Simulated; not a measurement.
**HfTaN2: relaxation of cell and atoms with PBEsol+U**

Crystal: HfTaN2.

```xyz
4
Lattice="1.5863 0.9159 5.1344 -1.5863 0.9159 5.1344 0.0000 -1.8317 5.1344" Properties=species:S:1:pos:R:3 pbc="T T T"
Ta    0.0000    0.0000    7.7016
Hf    0.0000    0.0000    0.0000
N     0.0000    0.0000   11.5478
N     0.0000    0.0000    3.8554
```

The cell comes from a database or a generator and needn't be the stable form of this composition.

- Program: an electronic-structure code
- Task: relaxation of cell and atoms
- Functional: PBEsol
- Potentials or basis: built-in PAW
- Cutoff: 420 eV (not typed: the program's choice for these potentials)
- k mesh: 10 × 10 × 10
- Occupations: fermi-dirac, width 0.05 eV
- Spin: no spin polarisation
- Hubbard terms: Hf d U = 4 eV, Ta d U = 4 eV
- Hubbard projectors: ortho-atomic (the default)
- Double counting: fll (the default)

* Relaxed volume: 11.10 Å³/atom
* Relaxed cell: a = 5.442 Å, b = 5.442 Å, c = 5.442 Å, α = 33.77°, β = 33.77°, γ = 33.77°
* Space group after relaxing (to 0.05 Å): R-3m (No. 166)
* Ionic steps: 5
* Pressure after relaxing: 0.0 GPa
* Largest force after relaxing: 0.009 eV/Å
* Band gap on the k mesh: none (metal or under the smearing width)

Forces in eV/Å, atoms in the order of the input:
```
Ta   0.000  0.000  0.000
Hf   0.000  0.000  0.000
N    0.000  0.000 -0.009
N    0.000  0.000  0.009
```

Step by step:
| step | energy change (eV) | largest force (eV/Å) | volume (Å³) |
| --- | --- | --- | --- |
| 1 | 0.0000 | 0.0992 | 44.76 |
| 2 | -0.0048 | 0.0211 | 44.19 |
| 3 | -0.0050 | 0.0285 | 44.37 |
| 4 | -0.0051 | 0.0093 | 44.38 |
| 5 | -0.0039 | 0.0091 | 44.38 |

Final structure:
```cif
data_structure
_symmetry_space_group_name_H-M 'P 1'
_symmetry_Int_Tables_number 1
_cell_length_a 5.4423
_cell_length_b 5.4423
_cell_length_c 5.4423
_cell_angle_alpha 33.771
_cell_angle_beta 33.771
_cell_angle_gamma 33.771
_cell_volume 44.38
loop_
_atom_site_label
_atom_site_type_symbol
_atom_site_fract_x
_atom_site_fract_y
_atom_site_fract_z
_atom_site_occupancy
Ta1 Ta 0.50000 0.50000 0.50000 1
Hf1 Hf 0.00000 0.00000 0.00000 1
N1 N 0.74925 0.74925 0.74925 1
N2 N 0.25075 0.25075 0.25075 1
```

Levels at points of the mesh, in eV from the Fermi level:
```tsv
k point	band 21	band 22	band 23	band 24	band 25	band 26	band 27	band 28
(0.00, 0.00, 0.00)	-3.43	-3.43	-3.39	-1.27	-1.27	-1.16	1.39	1.42
(0.00, 0.00, -0.50)	-6.29	-5.66	-5.61	-1.77	-0.65	2.57	2.65	4.03
(0.00, -0.50, -0.50)	-6.19	-4.52	-4.23	-4.20	2.35	2.42	2.98	3.46
(-0.50, -0.50, -0.50)	-5.57	-5.51	-5.51	-0.67	-0.17	-0.17	0.48	1.37
```

Eigenvalues of the final occupation matrices:
```tsv
site	spin	trace	eigenvalues
site 1	1	1.90	0.28 0.28 0.44 0.44 0.45
site 2	1	1.39	0.27 0.27 0.28 0.29 0.29
```

It took 39 s on 2 threads of Arm Neoverse V1, with other jobs on the host, peak memory 0.57 GiB.

Caveat: the plane-wave basis is chosen anew once the cell has moved, so the energies of steps on either side of that aren't comparable; the pressure holds a Pulay correction of +0.5 GPa for the finite cutoff; U without spin polarisation on a metal has little footing; the PAW data sets come from PBE, with cores solved anew for the run's functional, which leaves a small shift of forces and pressure. The run has no spin-orbit coupling, so splittings on Hf, Ta are missing.
